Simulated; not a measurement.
# CrGe3: one candidate of a structure search, part 2 of 2

The task: take a trial cell of CrGe3 to zero force and stress.

DFT PBE, scalar-relativistic, plane waves, PAW. The steps go on from the part before.

## Step 4: Final relaxation

The end of the coarse run is made exact in the group found at a tolerance of 0.06 Å and reduced to its primitive cell.

input.yaml reads:

```yaml
crystal:
  lattice:
    - [-2.6529733179, 2.6529733179, 2.6529733179]
    - [2.6529733179, -2.6529733179, 2.6529733179]
    - [2.6529733179, 2.6529733179, -2.6529733179]
  atoms:
    - { symbol: Cr, position: [0.0, 0.0, 0.0], spin: 3.23 }
    - { symbol: Ge, position: [0.5, 0.5, 0.0] }
    - { symbol: Ge, position: [0.5, 0.0, 0.5] }
    - { symbol: Ge, position: [0.0, 0.5, 0.5] }
basis:
  ecutwfc: 420
kpoints:
  mp_grid: { grid: [12, 12, 12] }
hamiltonian:
  xc: pbe
scf:
  occupations: { method: gaussian, width: 0.1 }
output:
  forces: true
  stress: true
  eigenvalues: true
  populations: true
magnetization:
  spin_polarized: true
relax:
  adjacent_minimum: "off"
  f_tol: 0.01
  max_steps: 80
  cell: { stress_tol: 0.05 }
```

On the command line:

```
$ dft run input.yaml --threads 1 --pin off --max-ram 2560MiB --backend cpu --events-out ev --progress --plain --runs-dir out
```

Output, shortened:

```text
Warning: RAYON_NUM_THREADS=1 ignored (pool sized by the plan → 1); use --threads N
[...]
Pseudopotentials: kind: paw
Pseudopotential: Cr, paw, valence charge 14, recommended cutoff 420 eV (normal), Cr.paw
Pseudopotential: Ge, paw, valence charge 14, recommended cutoff 420 eV (normal), Ge.paw
Functional definition: PBE
[...]
Crystal: 4 atoms, lattice volume = 74.689 Å³
Basis set: ecut = 420 eV, 1481 PW (Γ), exchange–correlation on 64×64×64 points (8 copies of the dense FFT grid, shifted against one another)
Bands: 36, of which v1, the nominal top of the filled ones, is band 28 counted from 1 (27 counted from 0)
Symmetry: 48 space group operations
Space group: Im-3m (ITA 229), of the structure as read, at distance tolerance 4.2e-5 Å
Magnetic group: BNS 229.140 (UNI 1642), of the structure as read, at distance tolerance 4.2e-5 Å
k-points: 72 of 1728
[...]
Starting moments: Σ|m| = 3.23 μB on 1 of 4 sites
[...]
--- Band table (eV; the first three rows and the last of 144) ---
[...]
--- Relaxed structure (2 steps of the walk, 2 accepted, 1 SCFs on fresh bases) ---
  F+E_penalty+E_count = -16260.85115125 eV   max|allowed force component| = 1.443e-29 eV/Å   (the final SCF, on the basis selected at the relaxed cell)
  cell:  # Å, volume = 75.0201 Å³
    - [-2.656883532921989, 2.656883532921989, 2.656883532921989]
    - [2.656883532921989, -2.656883532921989, 2.656883532921989]
    - [2.656883532921989, 2.656883532921989, -2.656883532921989]
  atoms:
    - { symbol: Cr, position: [-1.4769520960891616e-39, 2.0972719764465746e-37, 6.055503593965462e-38] }
    - { symbol: Ge, position: [0.5, 0.5, -3.2362127470560126e-35] }
    - { symbol: Ge, position: [0.5, 2.844300439474913e-35, 0.5] }
    - { symbol: Ge, position: [-2.659790664429054e-35, 0.5, 0.5] }
--- Löwdin populations: 4 sites ---
  site symbol       q [e]    m [muB]
     0     Cr     13.4056     3.3359
     1     Ge     14.1558    -0.0796
     2     Ge     14.1558    -0.0796
     3     Ge     14.1558    -0.0796
  spilling = 0.002267 (of n_electrons = 56.000000)
```

Run time: 2.6 min. Hardware: 1 thread of Intel Xeon at 2.50GHz (Skylake/Cascade Lake), shared host; peak memory 0.61 GiB.

Step by step:

```csv
step,E - E(step 1) (eV/cell),largest force component (eV/Å),pressure (GPa),volume (Å³)
1,0.0000,0.0000,0.31,74.69
2,-0.0002,0.0000,-0.03,75.02
3,-0.0003,0.0000,-0.03,75.02
```

Step 1 is the start. Step 3 repeats the geometry before it on a plane-wave basis chosen anew for that cell, so its energy need not be comparable with the rows above.

Lengths and angles in the start's conventional setting:

|  | before | after | change |
| --- | --- | --- | --- |
| a (Å) | 5.306 | 5.314 | +0.1 % |
| b (Å) | 5.306 | 5.314 | +0.1 % |
| c (Å) | 5.306 | 5.314 | +0.1 % |
| volume (Å³/atom) | 18.67 | 18.76 | +0.4 % |
| shortest distance (Å) | 2.653 | 2.657 | +0.1 % |
| space group (0.01 Å) | Im-3m | Im-3m | same |

Forces and stress were held to the start's 48 operations: a distortion of lower symmetry was not tested.

Site by site:

| atom | moment in the atom's sphere (μB) | Löwdin electrons |
| --- | --- | --- |
| Cr1 | 2.95 | 13.41 |
| Ge2 | -0.03 | 14.16 |
| Ge3 | -0.03 | 14.16 |
| Ge4 | -0.03 | 14.16 |

## Step 5: Changed: mp_grid.shift [0.5, 0.5, 0.5]

input.yaml reads:

```yaml
crystal:
  lattice:
    - [-2.6568835329, 2.6568835329, 2.6568835329]
    - [2.6568835329, -2.6568835329, 2.6568835329]
    - [2.6568835329, 2.6568835329, -2.6568835329]
  atoms:
    - { symbol: Cr, position: [0.0, 0.0, 0.0], spin: 3.23 }
    - { symbol: Ge, position: [0.5, 0.5, 0.0] }
    - { symbol: Ge, position: [0.5, 0.0, 0.5] }
    - { symbol: Ge, position: [0.0, 0.5, 0.5] }
basis:
  ecutwfc: 420
kpoints:
  mp_grid: { grid: [12, 12, 12], shift: [0.5, 0.5, 0.5] }
hamiltonian:
  xc: pbe
scf:
  occupations: { method: gaussian, width: 0.1 }
output:
  forces: true
  eigenvalues: true
  stress: true
magnetization:
  spin_polarized: true
```

On the command line:

```
$ dft run input.yaml --threads 1 --pin off --max-ram 2560MiB --backend cpu --events-out ev --progress --plain --runs-dir out
```

Output, shortened:

```text
Warning: RAYON_NUM_THREADS=1 ignored (pool sized by the plan → 1); use --threads N
[...]
Pseudopotentials: kind: paw
Pseudopotential: Cr, paw, valence charge 14, recommended cutoff 420 eV (normal), Cr.paw
Pseudopotential: Ge, paw, valence charge 14, recommended cutoff 420 eV (normal), Ge.paw
Functional definition: PBE
[...]
Crystal: 4 atoms, lattice volume = 75.020 Å³
Basis set: ecut = 420 eV, 1481 PW (Γ), exchange–correlation on 64×64×64 points (8 copies of the dense FFT grid, shifted against one another)
Bands: 36, of which v1, the nominal top of the filled ones, is band 28 counted from 1 (27 counted from 0)
Symmetry: 48 space group operations
Space group: Im-3m (ITA 229), of the structure as read, at distance tolerance 4.2e-5 Å
Magnetic group: BNS 229.140 (UNI 1642), of the structure as read, at distance tolerance 4.2e-5 Å
k-points: 68 of 1728
[...]
Starting moments: Σ|m| = 3.23 μB on 1 of 4 sites
[...]
Absolute magnetization: 3.4326 μB (∫|ρ↑−ρ↓|, with the PAW one-centre terms)
Spin contamination: 0.2429 ħ² per cell (⟨S²⟩ above its minimum at these occupations)
Per-site moments (μB) at R_I (Å): [(2.9517850171212445, 1.09596445732125), (-0.035984573224942105, 1.09596445732125), (-0.03598457322494153, 1.09596445732125), (-0.03598457322494136, 1.09596445732125)]
Free energy (F): -16260.846262 eV
[...]
E sigma→0 (E₀):  -16260.837504 eV
Entropy (-TS):   -0.017516 eV (-4.379 meV/atom)
Fermi energy:    10.729623 eV
[...]
--- Forces (eV/Å), atoms counted from 1 ---
  atom   1  Cr    -0.00000000     0.00000000     0.00000000
  atom   2  Ge     0.00000000    -0.00000000     0.00000000
  atom   3  Ge     0.00000000     0.00000000    -0.00000000
  atom   4  Ge     0.00000000    -0.00000000    -0.00000000
[...]
--- Stress (GPa, compression-positive) ---
       -0.018166       0.000000      -0.000000
       -0.000000      -0.018166      -0.000000
       -0.000000      -0.000000      -0.018166
  P = ⅓ Tr σ = -0.0182 GPa (-0.182 kbar)
--- Band table (eV; the first three rows and the last of 136) ---
[...]
```

Wall time 51 s (1 thread of Intel Xeon at 2.50GHz (Skylake/Cascade Lake), shared host); peak memory 0.57 GiB.

| run | ending | energy change | pressure (GPa) | gap (eV) | abs. moment (μB) | force (eV/Å) | cycles | time |
| --- | --- | --- | --- | --- | --- | --- | --- | --- |
| step 4 | converged | 0 | 0.0 | 0.00 | 3.43 | 0.00 | - | 2.6 min |
| variant | converged | +1.2 meV/atom | 0.0 | 0.00 | 3.43 | 0.00 | 11 | 51 s |

Changing the k-point mesh moves the energy by +1.2 meV/atom. Sampling errors of the energy have no fixed sign.

## Step 6: Results

What follows sums up all 2 parts. Changes of volume or cell count from the first structure of part 1.

| quantity | value |
| --- | --- |
| symmetry at the end (tolerance 0.05 Å) | space group Im-3m (No. 229) |
| conventional cell | a = 5.314 Å, b = 5.314 Å, c = 5.314 Å, α = 90.00°, β = 90.00°, γ = 90.00° |
| volume | 18.76 Å³/atom |
| energy over the elements | +0.46 eV/atom |
| gap on the mesh | none (metal) |
| total moment | 3.11 μB/cell |

**Reading.** The space group Im-3m (No. 229) is kept, and the volume per atom grows by 17.6 % from the first guess. With a positive formation energy it can't be a ground state. No finished test with a distortion of lower symmetry is shown, so the end may be a saddle point. Other magnetic orders were not searched.
